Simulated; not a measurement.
# In₂O₃: energy over two strains, part 3 of 4

How does the energy of In2O3 (R-3c, No. 167; 10 atoms in the cell) change over two coordinates at once? A grid of runs gives the map.

DFT PBEsol, scalar-relativistic, plane waves, PAW. The steps go on from the part before.

## 4. Reference run

Contents of input.yaml:

```yaml
crystal:
  lattice:
    - [2.7559971599, 1.5911757021, 4.8445282397]
    - [-2.7559971599, 1.5911757021, 4.8445282397]
    - [0.0, -3.1823514043, 4.8445282397]
  atoms:
    - { symbol: In, position: [0.3574536553, 0.3574536553, 0.3574536553] }
    - { symbol: In, position: [0.1425463447, 0.1425463447, 0.1425463447] }
    - { symbol: In, position: [0.6425463447, 0.6425463447, 0.6425463447] }
    - { symbol: In, position: [0.8574536553, 0.8574536553, 0.8574536553] }
    - { symbol: O, position: [0.5458387896, 0.9541612104, 0.25] }
    - { symbol: O, position: [0.25, 0.5458387896, 0.9541612104] }
    - { symbol: O, position: [0.9541612104, 0.25, 0.5458387896] }
    - { symbol: O, position: [0.4541612104, 0.0458387896, 0.75] }
    - { symbol: O, position: [0.75, 0.4541612104, 0.0458387896] }
    - { symbol: O, position: [0.0458387896, 0.75, 0.4541612104] }
basis:
  ecutwfc: 520.0
kpoints:
  mp_grid: { grid: [6, 6, 6] }
hamiltonian:
  xc: pbesol
scf:
  occupations: { method: gaussian, width: 0.05 }
output:
  forces: true
  stress: true
  eigenvalues: true
  write_density: true
  write_potential: true
  elf: true
  volumetric_format: npy
```

Launch:

```bash
dft run input.yaml --threads 2 --pin off --max-ram 4096MiB --backend cpu --events-out ev --progress --plain --runs-dir out
```

The program printed (excerpt; [...] marks lines left out):

```text
Warning: RAYON_NUM_THREADS=2 ignored (pool sized by the plan → 2); use --threads N
[...]
Pseudopotentials: kind: paw
Pseudopotential: In, paw, valence charge 13, recommended cutoff 420 eV (normal), In.paw
Pseudopotential: O, paw, valence charge 6, recommended cutoff 420 eV (normal), O.paw
Functional definition: PBEsol
[...]
Crystal: 10 atoms, lattice volume = 127.468 Å³
[...]
  atom   5  O      0.00063151     0.00000000    -0.00000000
  atom   6  O     -0.00031576     0.00054691     0.00000000
  atom   7  O     -0.00031576    -0.00054691    -0.00000000
  atom   8  O     -0.00063151    -0.00000000     0.00000000
[...]
--- Stress (GPa, compression-positive) ---
        0.018512       0.000000      -0.000000
        0.000000       0.018512       0.000000
       -0.000000       0.000000       0.017974
  P = ⅓ Tr σ = 0.0183 GPa (0.183 kbar)
--- Band table (eV; the first three rows and the last of 32) ---
[...]
```

It took 8.6 s on 2 threads of Intel Xeon Platinum 8375C at 2.90GHz (Ice Lake), shared host; peak memory 0.65 GiB.

The maps below are laid out on this run's own conventional cell (a, b, c = 5.512, 5.512, 14.534 Å).

Density in a lattice plane of the grid's cell (edges 5.51 and 14.53 Å, at 0.000 of the third edge), which holds In and O.

Ten even steps from ' ' (0.02 e/Å³) to '@' (12.25 e/Å³):
```
      ....          
::    ----          
@@--              --
                    
            ..**::  
                    
@@--              --
::    ----          
      ....          
                    
            ....    
::          ----    
@@--              --
                    
    ::**..          
                    
@@--              --
::          ----    
            ....    
                    
```
Columns run along the first of these edges and rows up along the second, over one cell in 10 and 20 even steps from the bottom left corner. Atoms in the plane (fractional): In at (0.00, 0.36), In at (0.00, 0.14), In at (0.00, 0.64), In at (0.00, 0.86), O at (0.30, 0.25), O at (0.70, 0.75).

ELF in the same plane.

Values, 12 rows by 6 columns:
```
0.26 0.34 0.47 0.72 0.03 0.11
0.00 0.18 0.22 0.06 0.22 0.18
0.08 0.06 0.03 0.38 0.44 0.78
0.01 0.18 0.22 0.07 0.22 0.18
0.26 0.34 0.48 0.72 0.03 0.11
0.01 0.04 0.22 0.08 0.22 0.04
0.26 0.11 0.03 0.72 0.48 0.34
0.01 0.18 0.22 0.07 0.22 0.18
0.08 0.78 0.44 0.38 0.03 0.06
0.00 0.18 0.22 0.06 0.22 0.18
0.26 0.11 0.03 0.72 0.47 0.34
0.02 0.04 0.22 0.08 0.22 0.04
```
Columns run along the first of these edges and rows up along the second, over one cell in 6 and 12 even steps from the bottom left corner. Atoms in the plane (fractional): In at (0.00, 0.36), In at (0.00, 0.14), In at (0.00, 0.64), In at (0.00, 0.86), O at (0.30, 0.25), O at (0.70, 0.75).

Both are smooth fields of the valence electrons: close to the nuclei they are not physical.

Maxima of ELF outside the ion cores: 0.84 in the shell around O, 0.6 Å from O.

## 5. Changed: symmetry.detect false, mp_grid.grid [2, 2, 2], xc pbe

input.yaml: that of step 4 with these lines changed.

```diff
@@ -16,2 +16,3 @@
     - { symbol: O, position: [0.0458387896, 0.75, 0.4541612104] }
+  symmetry: { detect: false }
 basis:
@@ -19,5 +20,5 @@
 kpoints:
-  mp_grid: { grid: [6, 6, 6] }
+  mp_grid: { grid: [2, 2, 2] }
 hamiltonian:
-  xc: pbesol
+  xc: pbe
 scf:
@@ -26,7 +27,3 @@
   forces: true
+  eigenvalues: true
   stress: true
-  eigenvalues: true
-  write_density: true
-  write_potential: true
-  elf: true
-  volumetric_format: npy
```

Launch:

```bash
dft run input.yaml --threads 2 --pin off --max-ram 4096MiB --backend cpu --events-out ev --progress --plain --runs-dir out
```

The program printed (excerpt; [...] marks lines left out):

```text
Warning: RAYON_NUM_THREADS=2 ignored (pool sized by the plan → 2); use --threads N
[...]
[... 3 set-up lines as earlier in the session ...]
Functional definition: PBE
[...]
Crystal: 10 atoms, lattice volume = 127.468 Å³
[...]
  atom   5  O      0.07206940     0.00000756    -0.00000027
  atom   6  O     -0.03602145     0.06240781    -0.00000012
  atom   7  O     -0.03604365    -0.06243171    -0.00000016
  atom   8  O     -0.07208771     0.00000297    -0.00000043
[...]
--- Stress (GPa, compression-positive) ---
        6.171232      -0.000015      -0.000019
       -0.000015       6.171186       0.000029
       -0.000019       0.000029       5.500518
  P = ⅓ Tr σ = 5.9476 GPa (59.476 kbar)
--- Band table (eV; the first three rows and the last of 8) ---
[...]
```

Wall time 1.6 s (2 threads of Intel Xeon Platinum 8375C at 2.90GHz (Ice Lake), shared host); peak memory 0.53 GiB.

| run | ending | energy change | pressure (GPa) | gap (eV) | force (eV/Å) | cycles | time |
| --- | --- | --- | --- | --- | --- | --- | --- |
| step 4 | converged | - | 0.0 | 1.12 | 0.00 | 7 | 8.6 s |
| variant | converged | not comparable | 5.9 | 1.24 | 0.07 | 6 | 1.6 s |

A change of functional puts the total energy on another scale; the pressure goes from 0.0 to 5.9 GPa, the gap on the mesh goes from 1.12 to 1.24 eV and the largest force goes from 0.00 to 0.07 eV/Å. The k-point mesh changed too.

## 6. Setting up the map

The energy is mapped over two homogeneous strains (x along [1 0 0], y along [1 2 0], z along [0 0 1] of the conventional cell).

First coordinate, engineering shear strain xy: 7 values from −22.0 %. Second coordinate, normal strain along z: 7 values from −7.00 %.

Nothing else is relaxed (fractional coordinates fixed). Energies count from the relaxed crystal. Points are written as (first, second).

Of the runs on the grid, 7 are shown in the steps below; the others differ only in the two coordinates.

## 7. Grid point (−14.7 %, −7.00 %)

input.yaml: that of step 4 with these lines changed.

```diff
@@ -2,5 +2,5 @@
   lattice:
-    - [2.7559971599, 1.5911757021, 4.8445282397]
-    - [-2.7559971599, 1.5911757021, 4.8445282397]
-    - [0.0, -3.1823514043, 4.8445282397]
+    - [2.6392844221, 1.3890233105, 4.5054112629]
+    - [-2.8727098976, 1.7933280938, 4.5054112629]
+    - [0.2334254755, -3.1823514043, 4.5054112629]
   atoms:
```

Launch:

```bash
dft run input.yaml --threads 2 --pin off --max-ram 4096MiB --backend cpu --events-out ev --progress --plain --runs-dir out
```

The program printed (excerpt; [...] marks lines left out):

```text
Warning: RAYON_NUM_THREADS=2 ignored (pool sized by the plan → 2); use --threads N
[...]
[... 4 set-up lines as earlier in the session ...]
[...]
Crystal: 10 atoms, lattice volume = 117.907 Å³
[...]
  atom   5  O      0.02911634    -0.95556389     0.78217362
  atom   6  O     -0.43778118    -0.48023053    -0.44254803
  atom   7  O     -0.13569176    -0.74847278    -0.30080120
  atom   8  O     -0.02911634     0.95556389    -0.78217362
[...]
--- Stress (GPa, compression-positive) ---
       14.333884      15.547782       0.101000
       15.547781      13.238270      -0.074999
        0.101001      -0.074999      23.332465
  P = ⅓ Tr σ = 16.9682 GPa (169.682 kbar)
--- Band table (eV; the first three rows and the last of 112) ---
[...]
```

Wall time 21 s (2 threads of Intel Xeon Platinum 8375C at 2.90GHz (Ice Lake), shared host); peak memory 0.96 GiB.

Density in a lattice plane of the grid's cell (edges 5.40 and 5.52 Å, at 0.046 of the third edge), which holds O.

Ten even steps from '0' (0.04 e/Å³) to '9' (7.40 e/Å³):
```
000000000000000000000000
000000011110000000000000
000000012443100000000000
000000013687420000010000
000000002589841000000000
000000000257852100000000
000000000013432100000000
000000000000111000000000
000000000000000000000000
000000000000000000000000
000000000000000000000000
000000000000000000000000
000000000011100000000000
011110000123321000000000
023432100124542100000000
013565210012443100000000
002576421001222100000000
001245421000011100000000
000012221000000000000000
000000110000000000000000
```
Columns run along the first of these edges and rows up along the second, over one cell in 24 and 20 even steps from the bottom left corner. Atoms in the plane (fractional): O at (0.45, 0.75).

ELF in the same plane.

Values, 12 rows by 12 columns:
```
0.03 0.05 0.21 0.43 0.59 0.59 0.32 0.11 0.16 0.18 0.14 0.08
0.09 0.03 0.16 0.65 0.81 0.70 0.79 0.38 0.16 0.23 0.20 0.14
0.19 0.11 0.04 0.41 0.80 0.47 0.55 0.79 0.21 0.18 0.18 0.16
0.35 0.35 0.09 0.07 0.52 0.80 0.72 0.82 0.49 0.10 0.12 0.19
0.41 0.48 0.23 0.04 0.08 0.36 0.69 0.73 0.47 0.08 0.07 0.19
0.20 0.32 0.19 0.05 0.07 0.07 0.10 0.21 0.17 0.05 0.05 0.08
0.10 0.12 0.10 0.07 0.29 0.42 0.27 0.10 0.05 0.03 0.06 0.10
0.17 0.20 0.17 0.11 0.52 0.77 0.76 0.53 0.15 0.03 0.06 0.11
0.22 0.16 0.15 0.21 0.31 0.80 0.76 0.81 0.54 0.08 0.04 0.11
0.19 0.19 0.06 0.13 0.18 0.54 0.78 0.79 0.73 0.29 0.04 0.07
0.11 0.22 0.18 0.13 0.22 0.15 0.50 0.69 0.64 0.36 0.08 0.04
0.04 0.11 0.17 0.18 0.17 0.13 0.10 0.19 0.21 0.16 0.10 0.04
```
Columns run along the first of these edges and rows up along the second, over one cell in 12 and 12 even steps from the bottom left corner. Atoms in the plane (fractional): O at (0.45, 0.75).

Both are smooth fields of the valence electrons: close to the nuclei they are not physical.

Outside the cores ELF peaks at 0.84 in the shell around O, 0.6 Å from O.

On the map this point reads 144 meV/atom.

## 8. The run at (−14.7 %, 7.00 %)

input.yaml: that of step 7 with these lines changed.

```diff
@@ -2,5 +2,5 @@
   lattice:
-    - [2.6392844221, 1.3890233105, 4.5054112629]
-    - [-2.8727098976, 1.7933280938, 4.5054112629]
-    - [0.2334254755, -3.1823514043, 4.5054112629]
+    - [2.6392844221, 1.3890233104, 5.1836452165]
+    - [-2.8727098976, 1.7933280938, 5.1836452165]
+    - [0.2334254755, -3.1823514043, 5.1836452165]
   atoms:
```

Launch:

```bash
dft run input.yaml --threads 2 --pin off --max-ram 4096MiB --backend cpu --events-out ev --progress --plain --runs-dir out
```

The program printed:

```text
[... 33 lines left out ...]
SCF 1 converged in 8 iterations: F = -25466.522492 eV  dr2 = 3.15e-8
SCF converged after 8 iterations
Free energy (F): -25466.522492 eV
Harris-Foulkes:  -25466.522492 eV  (|F-HF|=1.60e-9)
Internal energy: -25466.522492 eV  (E = F + TS)
E sigma→0 (E₀):  -25466.522492 eV
Fermi energy:    8.283004 eV
--- Per-component energies (eV) ---
  E_band       = -61.800123
  E_kinetic    = 2017.941104
  E_local      = -6131.208874  (includes V_loc(G=0)·N_el)
  E_nonlocal   = 1778.713596
  E_hartree    = 2339.251151
  E_xc         = -1281.238266
  E_vxc        = -949.127683  (∫ρ·V_xc dr)
  E_paw        = -17270.688432  (= ΣΔE_a)
  E_vpaw       = -1456.625524  (= ΣTr[D̂ρ^β])
  E_aug_tail   = 0.004465  (compensation charges beyond the density's cutoff)
  E_ewald      = -6920.452573
  E_core_change = 1.155337  (= ΣΔE_core)
  E_smearing   = -0.000000  (= −TS)
  E_closure    = 0.000000  (closes the sum)
  Σ components = -25466.522492   (vs F -25466.522492, Δ=0.00e0)
--- Forces (eV/Å), atoms counted from 1 ---
  atom   1  In     0.61325188    -0.62773480    -0.60699484
  atom   2  In    -0.98266439    -0.81957424     0.65021042
  atom   3  In    -0.61325188     0.62773480     0.60699484
  atom   4  In     0.98266439     0.81957424    -0.65021042
  atom   5  O     -0.17436741    -0.58847234     0.49821830
  atom   6  O     -0.31355475    -0.32233867    -0.28879072
  atom   7  O      0.07596731    -0.05566804    -0.17573776
  atom   8  O      0.17436741     0.58847234    -0.49821830
  atom   9  O      0.31355475     0.32233867     0.28879072
  atom  10  O     -0.07596731     0.05566804     0.17573776
  max |Σ_I F_I| component: 2.22e-16 eV/Å
--- Stress (GPa, compression-positive) ---
       -2.200157      11.086108       0.658634
       11.086108      -3.858425      -0.022702
        0.658634      -0.022702     -13.310633
  P = ⅓ Tr σ = -6.4564 GPa (-64.564 kbar)
--- Band table (eV; the first three rows and the last of 112) ---
  k-point 0: bands = ["-9.4507", "-8.7060", "-8.6465", "-8.4959", "-8.4449", "-8.3337", "-4.6574", "-4.4986", "-4.4974", "-4.4088", "-4.3757", "-4.3738", "-4.3288", "-4.2862", "-4.2860", "-4.2755", "-4.2113", "-4.1986", "-4.1747", "-4.1419", "-4.0796", "-4.0607", "-3.9916", "-3.7158", "-3.2674", "-3.1639", "2.0851", "2.9461", "3.9487", "4.1228", "4.6999", "4.8823", "5.3252", "5.4550", "5.5588", "6.8145", "6.9979", "7.2953", "7.3291", "7.3879", "7.4992", "7.5161", "7.7538", "8.0018", "8.5090", "12.7336", "13.2881", "14.5911", "15.7634", "16.0173", "16.3097", "16.6622", "16.8334", "17.1331"]
  k-point 1: bands = ["-9.3823", "-8.6934", "-8.6627", "-8.5136", "-8.4602", "-8.3663", "-4.6314", "-4.4951", "-4.4866", "-4.4170", "-4.3928", "-4.3782", "-4.3186", "-4.2949", "-4.2912", "-4.2481", "-4.2286", "-4.2090", "-4.1641", "-4.1526", "-4.0806", "-4.0153", "-3.9546", "-3.7531", "-3.3281", "-3.2304", "2.2090", "2.8844", "3.6490", "4.3675", "4.5963", "5.1227", "5.3800", "5.7755", "5.9808", "6.1967", "6.7960", "7.0380", "7.1922", "7.2892", "7.4020", "7.5466", "7.6781", "7.8945", "9.4365", "13.0087", "13.1667", "14.3267", "15.1527", "15.9187", "16.4055", "16.6438", "17.1143", "17.3409"]
  k-point 2: bands = ["-9.2003", "-8.7669", "-8.6415", "-8.5404", "-8.4877", "-8.4432", "-4.5697", "-4.5190", "-4.4489", "-4.4136", "-4.3991", "-4.3776", "-4.3251", "-4.3008", "-4.2842", "-4.2606", "-4.2345", "-4.2150", "-4.1704", "-4.1420", "-4.1000", "-3.9744", "-3.8443", "-3.7776", "-3.5019", "-3.3657", "2.5378", "2.9830", "3.2020", "4.3737", "4.9099", "5.0917", "5.4235", "5.8387", "6.2483", "6.4050", "6.5512", "6.7492", "7.0385", "7.2140", "7.2544", "7.3063", "7.6631", "7.8039", "10.7995", "12.9702", "13.0601", "13.6366", "14.9819", "15.6293", "16.2777", "16.9144", "17.1111", "17.5539"]
  k-point 111: bands = ["-9.0285", "-9.0055", "-8.6515", "-8.5903", "-8.4505", "-8.4150", "-4.5530", "-4.5529", "-4.4693", "-4.4671", "-4.4231", "-4.4162", "-4.3437", "-4.3331", "-4.2871", "-4.2783", "-4.1811", "-4.1670", "-4.1148", "-4.1040", "-4.0452", "-4.0390", "-3.6839", "-3.6773", "-3.5040", "-3.5029", "3.1215", "3.1238", "4.0474", "4.0519", "4.9821", "4.9861", "5.0492", "5.0654", "5.9014", "5.9073", "6.6866", "6.7061", "6.7947", "6.8119", "7.4605", "7.4606", "7.9413", "7.9425", "11.5402", "11.5412", "14.0719", "14.0851", "15.4841", "15.5697", "16.4032", "16.8569", "16.9354", "17.2605"]
```

It took 27 s on 2 threads of Intel Xeon Platinum 8375C at 2.90GHz (Ice Lake), shared host; peak memory 1 GiB.

Density in a lattice plane of the grid's cell (edges 5.98 and 6.09 Å, at 0.046 of the third edge), which holds O.

Ten even steps from '0' (0.02 e/Å³) to '9' (7.11 e/Å³):
```
000000000000000000000000
000000011110000000000000
000000012442100000000000
000000002687310000000000
000000001489841000000000
000000000147852000000000
000000000012442100000000
000000000000111000000000
000000000000000000000000
000000000000000000000000
000000000000000000000000
000000000000000000000000
000000000011000000000000
011110000123210000000000
013432000124431000000000
013575210012443100000000
001467420001222100000000
000134431000011100000000
000011221000000000000000
000000010000000000000000
```
Columns run along the first of these edges and rows up along the second, over one cell in 24 and 20 even steps from the bottom left corner. Atoms in the plane (fractional): O at (0.45, 0.75).

ELF in the same plane.

Ten even steps from ' ' (0.01) to '@' (0.83):
```
      ..::::----==----::..................      
        ::==**%%%%%%##**--......::::::......    
        ..==##@@@@@@@@@@%%++::..::::::::......  
..        ::**%%@@%%**##@@@@++::..::::::::......
::::..      --##@@@@**==##@@@@++....::::::....::
====--..    ..--##@@@@####@@@@%%==..........::::
==++++--..      --**%%@@@@@@@@@@**::........::--
==++++==::        ::==##%%@@@@%%**--..    ....--
--==++==::..        ..::==******==::        ..::
..::----::              ....::::::..          ..
..........      ..::::..                        
..........    ::==++++++--..              ......
..::::........--**%%@@%%##++--..          ......
::::::::::....::**@@@@@@@@@@##==..          ....
::::......::::..--%%@@@@@@@@@@##==..        ....
..::::..  ..::::..==%%@@@@@@@@@@##==..        ..
..::::..    ..::::..==%%@@@@@@@@%%**--          
  ..::::::....::::....==##%%@@@@%%**==..        
    ..::::::::::::::....--==******++--..        
      ......::::::..........::::::::::..        
```
Columns run along the first of these edges and rows up along the second, over one cell in 24 and 20 even steps from the bottom left corner. Atoms in the plane (fractional): O at (0.45, 0.75).

Both are smooth fields of the valence electrons: close to the nuclei they are not physical.

Outside the cores ELF peaks at 0.85 in the shell around O, 0.6 Å from O.

That is 111 meV/atom from the zero.

## 9. Point (−14.7 %, 2.33 %)

input.yaml: that of step 8 with these lines changed.

```diff
@@ -2,5 +2,5 @@
   lattice:
-    - [2.6392844221, 1.3890233104, 5.1836452165]
-    - [-2.8727098976, 1.7933280938, 5.1836452165]
-    - [0.2334254755, -3.1823514043, 5.1836452165]
+    - [2.6392844221, 1.3890233104, 4.9574057477]
+    - [-2.8727098976, 1.7933280938, 4.9574057477]
+    - [0.2334254755, -3.1823514043, 4.9574057477]
   atoms:
@@ -28,5 +28 @@
   eigenvalues: true
-  write_density: true
-  write_potential: true
-  elf: true
-  volumetric_format: npy
```

Launch:

```bash
dft run input.yaml --threads 2 --pin off --max-ram 4096MiB --backend cpu --events-out ev --progress --plain --runs-dir out
```

The program printed (excerpt; [...] marks lines left out):

```text
[...]
SCF converged after 8 iterations
Free energy (F): -25466.843772 eV
[...]
E sigma→0 (E₀):  -25466.843772 eV
Fermi energy:    9.053284 eV
[...]
--- Forces (eV/Å), atoms counted from 1 ---
  atom   1  In     0.64721832    -0.66671525    -0.35744779
  atom   2  In    -1.03777666    -0.87642340     0.40358766
  atom   3  In    -0.64721832     0.66671525     0.35744779
[...]
  atom   5  O     -0.19260838    -0.70350312     0.59387092
  atom   6  O     -0.32155154    -0.43126653    -0.34128420
  atom   7  O      0.06110596    -0.17664660    -0.21694007
  atom   8  O      0.19260838     0.70350312    -0.59387092
[...]
--- Stress (GPa, compression-positive) ---
        1.706997      12.403064       0.498578
       12.403065       0.173530      -0.038981
        0.498578      -0.038981      -3.707350
  P = ⅓ Tr σ = -0.6089 GPa (-6.089 kbar)
--- Band table (eV; the first three rows and the last of 112) ---
[...]
```

Run time: 22 s. Hardware: 2 threads of Intel Xeon Platinum 8375C at 2.90GHz (Ice Lake), shared host; peak memory 1 GiB.

Energy on the map's scale: 79 meV/atom.

(Continued in part 4 of 4.)
